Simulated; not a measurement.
# LaCoSi (P4/nmm): equation of state, part 4 of 4

How stiff is LaCoSi (P4/nmm)? Energies and pressures are computed at volumes on both sides of the relaxed cell and fitted.

DFT PBE, scalar-relativistic, plane waves, PAW. Earlier steps stand in the parts before. Spin polarisation is switched off on purpose; where the compound carries moments, volume, stiffness and gap are then not the real material's.

## Step 5: Volume × 1.040

Contents of input.yaml:

```yaml
crystal:
  lattice:
    - [4.0065919529, 0.0, 0.0]
    - [0.0, 4.0065919529, 0.0]
    - [0.0, 0.0, 7.8194477789]
  atoms:
    - { symbol: La, position: [0.0, 0.5, 0.3052633543] }
    - { symbol: La, position: [0.5, 0.0, 0.6947366457] }
    - { symbol: Co, position: [0.0, 0.0, 0.0] }
    - { symbol: Co, position: [0.5, 0.5, 0.0] }
    - { symbol: Si, position: [0.0, 0.5, 0.8466212691] }
    - { symbol: Si, position: [0.5, 0.0, 0.1533787309] }
basis:
  ecutwfc: 420
  ecutrho_ratio: 4
kpoints:
  mp_grid: { grid: [10, 10, 6] }
hamiltonian:
  xc: pbe
scf:
  occupations: { method: gaussian, width: 0.05 }
output:
  forces: true
  stress: true
  eigenvalues: true
relax:
  f_tol: 0.01
  max_steps: 40
  cell: { stress_tol: 0.1, fix: [volume] }
```

Run with:

```sh
$ dft run input.yaml --threads 1 --pin off --max-ram 2560MiB --backend cpu --events-out ev --progress --plain --runs-dir out
```

Standard output:

```text
Warning: RAYON_NUM_THREADS=1 ignored (pool sized by the plan → 1); use --threads N
Engine: dft, aarch64-unknown-linux-gnu
Pseudopotentials: kind: paw
Pseudopotential: La, paw, valence charge 11, recommended cutoff 420 eV (normal), La.paw
Pseudopotential: Co, paw, valence charge 17, recommended cutoff 420 eV (normal), Co.paw
Pseudopotential: Si, paw, valence charge 4, recommended cutoff 420 eV (normal), Si.paw
Functional definition: PBE
  parameter kappa = 0.804
  parameter beta = 0.06672455060314922
  exchange = pbe_x(kappa = kappa, mu = beta*pi^2/3)
  correlation = pbe_c(beta = beta)
Crystal: 6 atoms, lattice volume = 125.524 Å³
Basis set: ecut = 420 eV, 2443 PW (Γ), exchange–correlation on 54×54×108 points (8 copies of the dense FFT grid, shifted against one another)
Bands: 39, of which v1, the nominal top of the filled ones, is band 32 counted from 1 (31 counted from 0)
Symmetry: 16 space group operations
Space group: P4/nmm (ITA 129), of the structure as read, at distance tolerance 5.0e-5 Å
k-points: 84 of 600
Non-local potential: La, projectors of the file, l = 0: 3, l = 1: 2, l = 2: 2, l = 3: 3
Non-local potential: Co, projectors of the file, l = 0: 3, l = 1: 2, l = 2: 3, l = 3: 1
Non-local potential: Si, projectors of the file, l = 0: 2, l = 1: 2, l = 2: 2
PAW form: soft (Blöchl's): semilocal exchange-correlation on the pseudo side does not see the compensation charge
PAW one-centre angular grid: La, 590 points (default); XC on 64 Gauss nodes
PAW one-centre angular grid: Co, 590 points (default); XC on 64 Gauss nodes
PAW one-centre angular grid: Si, 110 points (default); XC on 64 Gauss nodes
Initial density: superposition of atomic densities (neutral atoms: chi_scale 0, normalization atom), corrected by the library's trained network
Initial wavefunctions: pseudopotential atomic-orbital guess
Functional: x = pbe(κ = 0.804, μ = 0.2195149727645171), c = pbe(β = 0.06672455060314922)
SCF iter   1: F=—  HF=-24028.156311 eV  |F-HF|=—  |Δ(HF+E_count)|=         —  Δρ=5.62e-3  dr2=5.76e-2  ethr=1.77e-3  ⟨swp⟩=7.1  Hψ=14997  notcnv=0
preconditioner: auto → Kerker (q_TF=auto, 2.439 Å⁻¹)  [metal: Δε(μ)=0.017 eV  Ē_g=7.625 eV  σ=0.050 eV  W_gap=0.19  n_scr=38 (ndim 8)  ℏωp=22.0 eV  f_vac=0.000  D(μ)=2.62/eV (n_scr^D=16)]
SCF iter   2: F=—  HF=-24028.156398 eV  |F-HF|=—  |Δ(HF+E_count)|=   8.73e-5  Δρ=3.31e-3  dr2=1.78e-2  ethr=8.99e-5  ⟨swp⟩=2.7  Hψ=6389  notcnv=0  defer=154
SCF iter   3: F=—  HF=-24028.155983 eV  |F-HF|=—  |Δ(HF+E_count)|=   4.15e-4  Δρ=1.60e-3  dr2=2.89e-3  ethr=2.79e-5  ⟨swp⟩=1.7  Hψ=3707  notcnv=0  defer=154
SCF iter   4: F=—  HF=-24028.155880 eV  |F-HF|=—  |Δ(HF+E_count)|=   1.03e-4  Δρ=5.05e-4  dr2=3.84e-4  ethr=4.51e-6  ⟨swp⟩=2.2  Hψ=4506  notcnv=0  defer=154
SCF iter   5: F=—  HF=-24028.155871 eV  |F-HF|=—  |Δ(HF+E_count)|=   8.95e-6  Δρ=2.19e-4  dr2=1.01e-4  ethr=6.00e-7  ⟨swp⟩=2.2  Hψ=4327  notcnv=0  defer=154
SCF iter   6: F=—  HF=-24028.155877 eV  |F-HF|=—  |Δ(HF+E_count)|=   6.30e-6  Δρ=1.84e-4  dr2=3.86e-5  ethr=1.57e-7  ⟨swp⟩=2.3  Hψ=4657  notcnv=0  defer=154
SCF iter   7: F=—  HF=-24028.155819 eV  |F-HF|=—  |Δ(HF+E_count)|=   5.77e-5  Δρ=1.17e-4  dr2=1.25e-5  ethr=6.04e-8  ⟨swp⟩=1.1  Hψ=3153  notcnv=0  defer=152
SCF iter   8: F=—  HF=-24028.155818 eV  |F-HF|=—  |Δ(HF+E_count)|=   1.30e-6  Δρ=5.43e-5  dr2=2.93e-6  ethr=1.95e-8  ⟨swp⟩=1.2  Hψ=3186  notcnv=0  defer=152
SCF iter   9: F=—  HF=-24028.155817 eV  |F-HF|=—  |Δ(HF+E_count)|=   4.47e-7  Δρ=7.84e-6  dr2=1.43e-7  ethr=4.58e-9  ⟨swp⟩=2.0  Hψ=4770  notcnv=0  defer=153
SCF iter  10: F=-24028.155817 eV  HF=-24028.155817 eV  |F-HF|=1.22e-8  |Δ(HF+E_count)|=   1.45e-8  Δρ=4.47e-6  dr2=1.72e-8  ethr=1.56e-10  ⟨swp⟩=13.6  Hψ=14783  notcnv=0
SCF 1 converged in 10 iterations: F = -24028.155817 eV  dr2 = 1.72e-8
relax step   1: F+E_penalty+E_count = -24028.15581742 eV  Δ(F+E_penalty+E_count) = +0.000e0 eV  max|allowed force component| = 1.599e-1 eV/Å  Δτ_max = 0.0000 Å  P = -2.394 GPa  Ω = 125.524 Å³  fix = [volume]  reactions: volume -2.394 GPa  (10 SCF iters, dr2 threshold 1.00e-7 eV, accepted)
Basis set: ecut = 420 eV, 2451 PW (Γ), exchange–correlation on 54×54×108 points (8 copies of the dense FFT grid, shifted against one another)
Initial density: handed on by an earlier stage of this run
Initial wavefunctions: those handed on with the density
iter 1 solved again at ethr=9.89e-4 eV; its pass at ethr=3.10e-3 eV (dr2=6.33e-1 eV) is discarded
SCF iter   1: F=—  HF=-24028.195258 eV  |F-HF|=—  |Δ(HF+E_count)|=         —  Δρ=1.39e-2  dr2=6.36e-1  ethr=9.89e-4  ⟨swp⟩=1.0  Hψ=19293  notcnv=0
preconditioner: auto → Kerker (q_TF=auto, 2.439 Å⁻¹)  [metal: Δε(μ)=0.009 eV  Ē_g=7.741 eV  σ=0.050 eV  W_gap=0.10  n_scr=38 (ndim 8)  ℏωp=22.0 eV  f_vac=0.000  D(μ)=5.75/eV (n_scr^D=54)]
SCF iter   2: F=—  HF=-24028.170783 eV  |F-HF|=—  |Δ(HF+E_count)|=   2.45e-2  Δρ=4.33e-3  dr2=1.47e-1  ethr=9.89e-4  ⟨swp⟩=1.1  Hψ=3285  notcnv=0
SCF iter   3: F=—  HF=-24028.159185 eV  |F-HF|=—  |Δ(HF+E_count)|=   1.16e-2  Δρ=1.20e-3  dr2=1.35e-2  ethr=2.30e-4  ⟨swp⟩=2.9  Hψ=3968  notcnv=0
SCF iter   4: F=—  HF=-24028.158086 eV  |F-HF|=—  |Δ(HF+E_count)|=   1.10e-3  Δρ=5.84e-4  dr2=4.28e-4  ethr=2.11e-5  ⟨swp⟩=2.1  Hψ=5410  notcnv=0  defer=1
SCF iter   5: F=—  HF=-24028.158009 eV  |F-HF|=—  |Δ(HF+E_count)|=   7.70e-5  Δρ=9.76e-5  dr2=2.91e-5  ethr=6.68e-7  ⟨swp⟩=2.1  Hψ=4670  notcnv=0  defer=1
SCF iter   6: F=—  HF=-24028.158007 eV  |F-HF|=—  |Δ(HF+E_count)|=   2.07e-6  Δρ=9.00e-5  dr2=1.18e-5  ethr=4.55e-8  ⟨swp⟩=2.0  Hψ=4741  notcnv=0  defer=1
SCF iter   7: F=-24028.158006 eV  HF=-24028.158007 eV  |F-HF|=2.80e-7  |Δ(HF+E_count)|=   8.24e-7  Δρ=2.16e-5  dr2=5.30e-7  ethr=9.37e-10  ⟨swp⟩=9.8  Hψ=18667  notcnv=0
SCF 2 converged in 7 iterations: F = -24028.158006 eV  dr2 = 5.30e-7
relax step   2: F+E_penalty+E_count = -24028.15800631 eV  Δ(F+E_penalty+E_count) = -2.189e-3 eV  max|allowed force component| = 1.845e-1 eV/Å  Δτ_max = 0.0584 Å  P = -0.800 GPa  Ω = 125.524 Å³  energy of the carried Pulay correction = -1.445e-17 eV  fix = [volume]  reactions: volume -0.800 GPa  (7 SCF iters, dr2 threshold 6.00e-7 eV, accepted)
iter 1 solved again at ethr=1.87e-4 eV; its pass at ethr=3.10e-3 eV (dr2=1.20e-1 eV) is discarded
SCF iter   1: F=—  HF=-24028.173074 eV  |F-HF|=—  |Δ(HF+E_count)|=         —  Δρ=5.85e-3  dr2=1.23e-1  ethr=1.87e-4  ⟨swp⟩=1.1  Hψ=15954  notcnv=0
preconditioner: auto → Kerker (q_TF=auto, 2.439 Å⁻¹)  [metal: Δε(μ)=0.016 eV  Ē_g=7.649 eV  σ=0.050 eV  W_gap=0.17  n_scr=38 (ndim 8)  ℏωp=22.0 eV  f_vac=0.000  D(μ)=2.35/eV (n_scr^D=16)]
SCF iter   2: F=—  HF=-24028.167542 eV  |F-HF|=—  |Δ(HF+E_count)|=   5.53e-3  Δρ=1.98e-3  dr2=3.42e-2  ethr=1.87e-4  ⟨swp⟩=1.2  Hψ=3300  notcnv=0
SCF iter   3: F=—  HF=-24028.164501 eV  |F-HF|=—  |Δ(HF+E_count)|=   3.04e-3  Δρ=4.70e-4  dr2=2.10e-3  ethr=5.34e-5  ⟨swp⟩=2.2  Hψ=3686  notcnv=0
SCF iter   4: F=—  HF=-24028.164341 eV  |F-HF|=—  |Δ(HF+E_count)|=   1.60e-4  Δρ=3.93e-4  dr2=1.86e-4  ethr=3.28e-6  ⟨swp⟩=2.0  Hψ=3772  notcnv=0
SCF iter   5: F=—  HF=-24028.164276 eV  |F-HF|=—  |Δ(HF+E_count)|=   6.49e-5  Δρ=1.46e-4  dr2=3.80e-5  ethr=2.91e-7  ⟨swp⟩=2.1  Hψ=5538  notcnv=0
SCF iter   6: F=—  HF=-24028.164275 eV  |F-HF|=—  |Δ(HF+E_count)|=   1.46e-6  Δρ=1.94e-5  dr2=1.03e-6  ethr=5.94e-8  ⟨swp⟩=1.1  Hψ=3286  notcnv=0
SCF iter   7: F=-24028.164274 eV  HF=-24028.164275 eV  |F-HF|=3.48e-7  |Δ(HF+E_count)|=   1.38e-7  Δρ=1.78e-5  dr2=4.35e-7  ethr=9.37e-10  ⟨swp⟩=10.1  Hψ=16907  notcnv=0
SCF 3 converged in 7 iterations: F = -24028.164274 eV  dr2 = 4.35e-7
relax step   3: F+E_penalty+E_count = -24028.16427439 eV  Δ(F+E_penalty+E_count) = -6.268e-3 eV  max|allowed force component| = 4.937e-2 eV/Å  Δτ_max = 0.0261 Å  P = -1.372 GPa  Ω = 125.524 Å³  energy of the carried Pulay correction = +9.633e-18 eV  fix = [volume]  reactions: volume -1.372 GPa  (7 SCF iters, dr2 threshold 6.00e-7 eV, accepted)
[... 9 lines left out ...]
relax step   4: F+E_penalty+E_count = -24028.16578707 eV  Δ(F+E_penalty+E_count) = -1.513e-3 eV  max|allowed force component| = 2.672e-3 eV/Å  Δτ_max = 0.0071 Å  P = -1.295 GPa  Ω = 125.524 Å³  fix = [volume]  reactions: volume -1.295 GPa  (6 SCF iters, dr2 threshold 1.70e-7 eV, accepted)
[... 10 lines left out ...]
relax step   5: F+E_penalty+E_count = -24028.16723881 eV  Δ(F+E_penalty+E_count) = -1.452e-3 eV  max|allowed force component| = 7.166e-3 eV/Å  Δτ_max = 0.0105 Å  P = -0.889 GPa  Ω = 125.524 Å³  energy of the carried Pulay correction = -1.445e-17 eV  fix = [volume]  reactions: volume -0.889 GPa  (7 SCF iters, dr2 threshold 1.69e-7 eV, accepted)
Initial wavefunctions: pseudopotential atomic-orbital guess (no wavefunctions were taken with the density)
iter 1 solved again at ethr=2.02e-6 eV; its pass at ethr=3.10e-3 eV (dr2=1.29e-3 eV) is discarded
SCF iter   1: F=—  HF=-24028.167251 eV  |F-HF|=—  |Δ(HF+E_count)|=         —  Δρ=1.77e-4  dr2=1.30e-6  ethr=2.02e-6  ⟨swp⟩=3.0  Hψ=24224  notcnv=0
eigensolver tolerance schedule: the retry pair's looser diagonalisation over-reported the residual by 990.58 of it (diagonalisation noise at 1.81 of the residual, at the tolerance the schedule requests for it); recorded, not acted on — ethr = c·dr2/N_el stays at c = 1.0e-1
preconditioner: auto → Kerker (q_TF=auto, 2.439 Å⁻¹)  [metal: Δε(μ)=0.039 eV  Ē_g=7.678 eV  σ=0.050 eV  W_gap=0.41  n_scr=38 (ndim 8)  ℏωp=22.0 eV  f_vac=0.000  D(μ)=2.52/eV (n_scr^D=16)]
SCF iter   2: F=—  HF=-24028.167393 eV  |F-HF|=—  |Δ(HF+E_count)|=   1.42e-4  Δρ=9.07e-5  dr2=5.02e-7  ethr=2.03e-9  ⟨swp⟩=2.9  Hψ=6503  notcnv=0
SCF iter   3: F=—  HF=-24028.167458 eV  |F-HF|=—  |Δ(HF+E_count)|=   6.52e-5  Δρ=1.49e-5  dr2=2.13e-8  ethr=7.85e-10  ⟨swp⟩=1.0  Hψ=3279  notcnv=0
SCF iter   4: F=—  HF=-24028.167460 eV  |F-HF|=—  |Δ(HF+E_count)|=   1.63e-6  Δρ=2.18e-6  dr2=4.70e-9  ethr=3.33e-11  ⟨swp⟩=2.0  Hψ=5576  notcnv=0
SCF iter   5: F=—  HF=-24028.167460 eV  |F-HF|=—  |Δ(HF+E_count)|=   2.93e-9  Δρ=8.73e-7  dr2=6.18e-10  ethr=7.34e-12  ⟨swp⟩=1.5  Hψ=3520  notcnv=0
SCF iter   6: F=—  HF=-24028.167460 eV  |F-HF|=—  |Δ(HF+E_count)|=   1.23e-9  Δρ=5.08e-7  dr2=4.28e-10  ethr=1.00e-12  ⟨swp⟩=9.0  Hψ=14125  notcnv=0
SCF iter   7: F=-24028.167460 eV  HF=-24028.167460 eV  |F-HF|=1.71e-10  |Δ(HF+E_count)|=  1.09e-11  Δρ=3.64e-7  dr2=2.06e-10  ethr=1.00e-12  ⟨swp⟩=3.0  Hψ=11450  notcnv=0
SCF 6 converged in 7 iterations: F = -24028.167460 eV  dr2 = 2.06e-10
relax step   6: F+E_penalty+E_count = -24028.16745951 eV  Δ(F+E_penalty+E_count) = -2.207e-4 eV  max|allowed force component| = 7.127e-3 eV/Å  Δτ_max = 0.0000 Å  P = -0.883 GPa  Ω = 125.524 Å³  fix = [volume]  reactions: volume -0.883 GPa  stress off target by 2.62e-2 GPa on what of the cell is left free  SCF on the basis re-selected at this cell (its energy is not comparable with the rows above)  (7 SCF iters)
basis re-selected at this cell: Δ(F+E_penalty+E_count) = -2.207e-4 eV, ΔP = +0.006 GPa vs the last step (what re-selecting the basis moved, of the pressure what is left beyond the Pulay correction that the steps carried, after the strain that the cell walked since its last selection, with what the two solves' SCF thresholds leave and, on support functions, any second-order correction that the steps lacked; it is no measure of the basis error at this ecutwfc). This SCF's stress stands 2.62e-2 GPa from its target on what of the cell is left free (relax.cell.stress_tol is 1.00e-1 GPa) and its largest allowed force component is 7.13e-3 eV/Å (relax.f_tol is 1.00e-2 eV/Å): within both
SCF converged after 7 iterations
Free energy (F): -24028.167460 eV
Harris-Foulkes:  -24028.167460 eV  (|F-HF|=1.71e-10)
Internal energy: -24028.164303 eV  (E = F + TS)
E sigma→0 (E₀):  -24028.165881 eV
Entropy (-TS):   -0.003156 eV (-0.526 meV/atom)
Fermi energy:    11.905558 eV
--- Per-component energies (eV) ---
  E_band       = -731.467525
  E_kinetic    = 1381.894182
  E_local      = -12177.610482  (includes V_loc(G=0)·N_el)
  E_nonlocal   = 1148.840330
  E_hartree    = 5414.899969
  E_xc         = -711.014230
  E_vxc        = -804.266793  (∫ρ·V_xc dr)
  E_paw        = -14888.532617  (= ΣΔE_a)
  E_vpaw       = -1110.126932  (= ΣTr[D̂ρ^β])
  E_aug_tail   = 0.000203  (compensation charges beyond the density's cutoff)
  E_ewald      = -4196.641658
  E_smearing   = -0.003156  (= −TS)
  E_closure    = 0.000000  (closes the sum)
  Σ components = -24028.167460   (vs F -24028.167460, Δ=0.00e0)
--- Forces (eV/Å), atoms counted from 1 ---
  atom   1  La     0.00000000     0.00000000    -0.00333997
  atom   2  La    -0.00000000     0.00000000     0.00333997
  atom   3  Co     0.00000000     0.00000000     0.00000000
  atom   4  Co    -0.00000000     0.00000000     0.00000000
  atom   5  Si    -0.00000000     0.00000000    -0.00712653
  atom   6  Si     0.00000000     0.00000000     0.00712653
  max |Σ_I F_I| component: 1.21e-17 eV/Å
--- Stress (GPa, compression-positive) ---
       -0.869935      -0.000000       0.000000
       -0.000000      -0.869935       0.000000
        0.000000       0.000000      -0.909215
  P = ⅓ Tr σ = -0.8830 GPa (-8.830 kbar)
--- Band table (eV; the first three rows and the last of 84) ---
  k-point 0: bands = ["-82.9622", "-82.9547", "-46.3311", "-46.3311", "-46.2862", "-46.2862", "-46.1475", "-46.1382", "-20.5883", "-20.5550", "-4.6277", "-4.2827", "-4.1745", "-4.1745", "-4.1009", "-4.1009", "2.3457", "4.2991", "7.5960", "8.3871", "8.8314", "8.8314", "9.1001", "9.6927", "9.8186", "9.8186", "10.8822", "11.0125", "11.1548", "11.1548", "11.6271", "11.6420", "11.7416", "12.1801", "12.3279", "13.5960", "13.5960", "13.7446", "13.9240"]
  k-point 1: bands = ["-82.9623", "-82.9547", "-46.3311", "-46.3311", "-46.2862", "-46.2862", "-46.1475", "-46.1382", "-20.5878", "-20.5555", "-4.6107", "-4.3029", "-4.1745", "-4.1745", "-4.1008", "-4.1008", "2.3747", "4.2800", "7.5895", "8.2885", "8.8278", "8.8278", "9.1002", "9.7142", "9.8198", "9.8198", "10.9119", "11.0074", "11.1699", "11.1699", "11.4638", "11.6420", "11.7272", "12.3580", "12.5715", "13.6152", "13.6152", "13.7215", "13.9196"]
  k-point 2: bands = ["-82.9623", "-82.9547", "-46.3311", "-46.3311", "-46.2862", "-46.2862", "-46.1475", "-46.1382", "-20.5869", "-20.5565", "-4.5675", "-4.3523", "-4.1745", "-4.1745", "-4.1008", "-4.1008", "2.4355", "4.2382", "7.5984", "8.0852", "8.8206", "8.8206", "9.1003", "9.7615", "9.8221", "9.8221", "10.9311", "10.9870", "11.2009", "11.2009", "11.2556", "11.6420", "11.8049", "12.6093", "13.0464", "13.6589", "13.6589", "13.6677", "13.9143"]
  k-point 83: bands = ["-82.9584", "-82.9584", "-46.3363", "-46.3363", "-46.2820", "-46.2820", "-46.1426", "-46.1426", "-20.4977", "-20.4977", "-4.6448", "-4.6448", "-4.5421", "-4.5421", "-4.2849", "-4.2849", "4.2329", "4.2329", "7.0187", "7.0187", "9.2943", "9.2943", "9.5719", "9.5719", "10.0094", "10.0094", "10.1307", "10.1307", "10.6382", "10.6382", "10.8169", "10.8169", "12.0840", "12.0840", "13.1508", "13.1508", "13.7891", "13.7891", "13.9672"]
--- Relaxed structure (5 steps of the walk, 5 accepted, 1 SCFs on fresh bases) ---
  F+E_penalty+E_count = -24028.16745951 eV   max|allowed force component| = 7.127e-3 eV/Å   (the final SCF, on the basis selected at the relaxed cell)
  cell:  # Å, volume = 125.5239 Å³
    - [3.964722545959787, 0.0, 0.0]
    - [0.0, 3.964722545959787, 0.0]
    - [0.0, 0.0, 7.985474211389175]
  atoms:
    - { symbol: La, position: [2.6913650399906973e-36, 0.49999999999999994, 0.301561023541655] }
    - { symbol: La, position: [0.49999999999999994, -3.129494232547323e-38, 0.6984389764583451] }
    - { symbol: Co, position: [-1.0640280390660899e-36, 6.258988465094647e-38, -1.4789820841805778e-19] }
    - { symbol: Co, position: [0.49999999999999994, 0.49999999999999994, -1.4789820841805783e-19] }
    - { symbol: Si, position: [-1.8151066548774477e-36, 0.49999999999999994, 0.8505434827684888] }
    - { symbol: Si, position: [0.49999999999999994, -3.129494232547323e-38, 0.14945651723151132] }
```

Wall time 7.3 min (1 thread of Arm Neoverse N1, shared host); peak memory 0.61 GiB.

The steps of the relaxation:

```csv
step,energy from step 1 (meV/atom),largest force component (eV/Å),pressure (GPa),volume (Å³/atom)
1,0.0,0.160,-2.39,20.921
2,-0.4,0.184,-0.80,20.921
3,-1.4,0.049,-1.37,20.921
4,-1.7,0.003,-1.29,20.921
5,-1.9,0.007,-0.89,20.921
6,-1.9,0.007,-0.88,20.921
```

Step 1 is the start. Step 6 repeats the geometry before it on a plane-wave basis chosen anew for the final cell, which leaves the energy as it was.

This gives: volume 20.921 Å³/atom, pressure -0.88 GPa, a metal on this mesh.

## Step 6: The fit

Energies have the smearing extrapolated to zero and count from the lowest point.

```csv
volume (Å³/atom),energy (meV/atom),pressure (GPa),gap (eV)
19.311,4.85,2.02,metal
19.714,1.18,0.93,metal
20.116,0.00,0.03,metal
20.518,0.66,-0.59,metal
20.921,2.43,-0.88,metal
```

volume (Å³/atom), energy (meV/atom) and a bar:
```
    19.31        4.8 ##############################
    19.71        1.2 #######
    20.12        0.0 
    20.52        0.7 ####
    20.92        2.4 ###############
```

## Step 7: What came out

This closing draws on all 4 parts.

```
quantity                    value
     fit  poor, no modulus quoted
```

In words: The points don't follow one smooth curve, or give an unlikely pressure derivative, as when the electronic state or the structure changes between volumes; no modulus is quoted. These are values at 0 K without zero-point motion. Spin polarisation wasn't allowed in this run.
